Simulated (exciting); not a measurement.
# Nb2Ru (Fmmm) in exciting: reference runs

How does Nb2Ru come out in PBEsol? The cell is run as given.

Everything below comes from runs of exciting sodium. Logs are shortened: lines on timing, memory, paths and dates and some standing lists are left out, and cuts for length are marked.

### Step 1. Starting point

The structure is orthorhombic, space group Fmmm (No. 69). Conventional cell: a = 3.288 Å, b = 4.659 Å, c = 13.244 Å, α = 90.00°, β = 90.00°, γ = 90.00°. Ru (site symmetry mmm) is surrounded by 4 Nb at 2.69 Å and 4 Ru at 2.85 Å. Nb (site symmetry mm2) is surrounded by 2 Ru at 2.69 Å and 6 Nb at 2.85 to 2.89 Å.

The cell comes from a database or a generator and needn't be the stable form of this composition.

### Step 2. Single point, PBEsol

input.xml

```xml
<input>
  <title>Nb2Ru</title>
  <structure speciespath="./" tshift="false">
    <crystal scale="1">
      <basevect>0.000000000000 4.402408025139 12.514121665783</basevect>
      <basevect>3.106267552972 0.000000000000 12.514121665783</basevect>
      <basevect>3.106267552972 4.402408025139 0.000000000000</basevect>
    </crystal>
    <species speciesfile="Ru.xml" rmt="2.3">
      <atom coord="0.000000000000 0.000000000000 0.000000000000"/>
    </species>
    <species speciesfile="Nb.xml" rmt="2.3">
      <atom coord="0.660405000000 0.660405000000 0.339595000000"/>
      <atom coord="0.339595000000 0.339595000000 0.660405000000"/>
    </species>
  </structure>
  <groundstate do="fromscratch" ngridk="10 10 10" rgkmax="9" gmaxvr="14" lmaxapw="10" lmaxmat="10" lmaxvr="8" xctype="GGA_PBE_SOL" stype="Fermi Dirac" swidth="0.00183747" nempty="24" ValenceRelativity="iora*" epsengy="1e-05" epspot="1e-05" maxscl="60" tforce="true" outputlevel="normal"/>
</input>
```

Potentials or basis: all-electron LAPW+lo, shipped species files, valence relativity iora*.

On the command line:

```bash
> OMP_NUM_THREADS=1 exciting_smp
```

INFO.OUT:

```text
================================================================================
EXCITING SODIUM started
[... 10 lines left out ...]

 Lattice vectors (cartesian) :
      0.0000000000      4.4024080251     12.5141216658
      3.1062675530      0.0000000000     12.5141216658
      3.1062675530      4.4024080251      0.0000000000

 Reciprocal lattice vectors (cartesian) :
     -1.0113722015      0.7136077882      0.2510437998
      1.0113722015     -0.7136077882      0.2510437998
      1.0113722015      0.7136077882     -0.2510437998

 Unit cell volume                           :     342.2626592606
 Brillouin zone volume                      :       0.7247364173

 Species :    1 (Ru)
     parameters loaded from                 :    Ru.xml
     name                                   :    ruthenium
     nuclear charge                         :     -44.00000000
     electronic charge                      :      44.00000000
     atomic mass                            :  184239.33920000
     muffin-tin radius                      :       2.30000000
     # of radial points in muffin-tin       :     400

     atomic positions (lattice) :
       1 :   0.00000000  0.00000000  0.00000000

 Species :    2 (Nb)
     parameters loaded from                 :    Nb.xml
     name                                   :    niobium
     nuclear charge                         :     -41.00000000
     electronic charge                      :      41.00000000
     atomic mass                            :  169357.97030000
     muffin-tin radius                      :       2.30000000
     # of radial points in muffin-tin       :     400

     atomic positions (lattice) :
       1 :   0.66040500  0.66040500  0.33959500
       2 :   0.33959500  0.33959500  0.66040500

 Total number of atoms per unit cell        :       3

 Spin treatment                             :    spin-unpolarised

 Number of Bravais lattice symmetries       :       8
 Number of crystal symmetries               :       8

 k-point grid                               :      10   10   10
 Total number of k-points                   :     171
 k-point set is reduced with crystal symmetries

 R^MT_min * |G+k|_max (rgkmax)              :       9.00000000
 Species with R^MT_min                      :       1 (Ru)
 Maximum |G+k| for APW functions            :       3.91304348
 Maximum |G| for potential and density      :      14.00000000

 G-vector grid sizes                        :      60    60    25
 Total number of G-vectors                  :   15789

 Maximum angular momentum used for
     APW functions                          :      10
     computing H and O matrix elements      :      10
     potential and density                  :       8
     inner part of muffin-tin               :       2

 Total nuclear charge                       :    -126.00000000
 Total electronic charge                    :     126.00000000
 Total core charge                          :      84.00000000
 Total valence charge                       :      42.00000000

 Number of empty states                     :      24
 Total number of valence states             :      46

 Maximum Hamiltonian size                   :     399
 Maximum number of plane-waves              :     360
 Total number of local-orbitals             :      39

 Exchange-correlation type                  :      22
     PBEsol, Phys. Rev. Lett. 100, 136406 (2008)
     Generalised gradient approximation (GGA)

[... 20 lines left out ...]
+ SCF iteration number :    1                                                  +
++++++++++++++++++++++++++++++++++++++++++++++++++++++++++++++++++++++++++++++++
 Total energy                               :    -12137.03290454
 _______________________________________________________________
 Fermi energy                               :         0.48104219
 Kinetic energy                             :     12633.33462650
 Coulomb energy                             :    -24405.71481156
 Exchange energy                            :      -357.19416225
 Correlation energy                         :        -7.45855723
[... 460 lines left out ...]
 RMS change in effective potential (target) :  0.108525E-07  ( 0.100000E-04)
 Absolute change in total energy   (target) :  0.160501E-05  ( 0.100000E-04)
 Charge distance                   (target) :  0.633862E-08  ( 0.100000E-04)
 Abs. change in max-nonIBS-force   (target) :  0.138510E-05  ( 0.500000E-04)

++++++++++++++++++++++++++++++++++++++++++++++++++++++++++++++++++++++++++++++++
| Convergency criteria checked for the last 2 iterations                       +
| Convergence targets achieved. Performing final SCF iteration                 +
++++++++++++++++++++++++++++++++++++++++++++++++++++++++++++++++++++++++++++++++
 Total energy                               :    -12166.34940599
 _______________________________________________________________
 Fermi energy                               :         0.45314432
 Kinetic energy                             :     12615.07787749
 Coulomb energy                             :    -24416.00849902
 Exchange energy                            :      -357.95868008
 Correlation energy                         :        -7.46010437

 DOS at Fermi energy (states/Ha/cell)       :        89.18973361

 Electron charges :
     core                                   :        84.00000000
     core leakage                           :         0.00001862
     valence                                :        42.00000000
     interstitial                           :         7.22660498
     charge in muffin-tin spheres :
                  atom     1    Ru          :        41.97619642
                  atom     2    Nb          :        38.39859930
                  atom     3    Nb          :        38.39859930
     total charge in muffin-tins            :       118.77339502
     total charge                           :       126.00000000

++++++++++++++++++++++++++++++++++++++++++++++++++++++++++++++++++++++++++++++++
+ Self-consistent loop stopped                                                 +
++++++++++++++++++++++++++++++++++++++++++++++++++++++++++++++++++++++++++++++++
 STATE.OUT is written

--------------------------------------------------------------------------------
- Writing atomic positions and forces                                          -
--------------------------------------------------------------------------------

 Atomic positions (lattice) :
 atom     1  Ru  :     0.00000000    0.00000000    0.00000000
 atom     2  Nb  :     0.66040500    0.66040500    0.33959500
 atom     3  Nb  :     0.33959500    0.33959500    0.66040500

 Total atomic forces including IBS (cartesian) :
 atom     1  Ru  :     0.00000000    0.00000000    0.00000000
 atom     2  Nb  :     0.00000000   -0.00000000   -0.00183622
 atom     3  Nb  :    -0.00000000    0.00000000    0.00183622

 Atomic force components including IBS (cartesian) :
 atom     1  Ru  :     0.00000000    0.00000000    0.00000000   HF force
                 :     0.00000000    0.00000000   -0.00000000   core correction
                 :     0.00000000    0.00000000    0.00000000   IBS correction
 atom     2  Nb  :     0.00000000   -0.00000000   -0.13618543   HF force
                 :    -0.00000000    0.00000000    0.12463132   core correction
                 :     0.00000000   -0.00000000    0.00971788   IBS correction
 atom     3  Nb  :    -0.00000000    0.00000000    0.13618543   HF force
                 :     0.00000000   -0.00000000   -0.12463132   core correction
                 :    -0.00000000    0.00000000   -0.00971788   IBS correction

********************************************************************************
[... 7 lines left out ...]
| EXCITING SODIUM stopped                                                      =
================================================================================
```

WARNINGS.OUT:

```text
Inversion symmetry is present. Consider using input%groundstate%solver%type = "inversionsymmetry"
```

Wall time 11 min (1 thread of AMD EPYC 7R43 (Zen 3), shared host); peak memory 0.17 GiB.

Results:

- Free energy: -331063.2595 eV
- Largest force: 0.094 eV/Å
- Band gap on the k mesh: none (metal or under the smearing width)
- All electrons inside the program's atomic spheres: Ru 41.98; Nb 38.40 (radii Ru 2.3, Nb 2.3 bohr)

Forces on the atoms (eV/Å):
```
Ru   0.000  0.000  0.000
Nb   0.000  0.000 -0.094
Nb   0.000  0.000  0.094
```

Caveat: the log's total energy holds no entropy term; the free energy is that total less TS from the occupations.
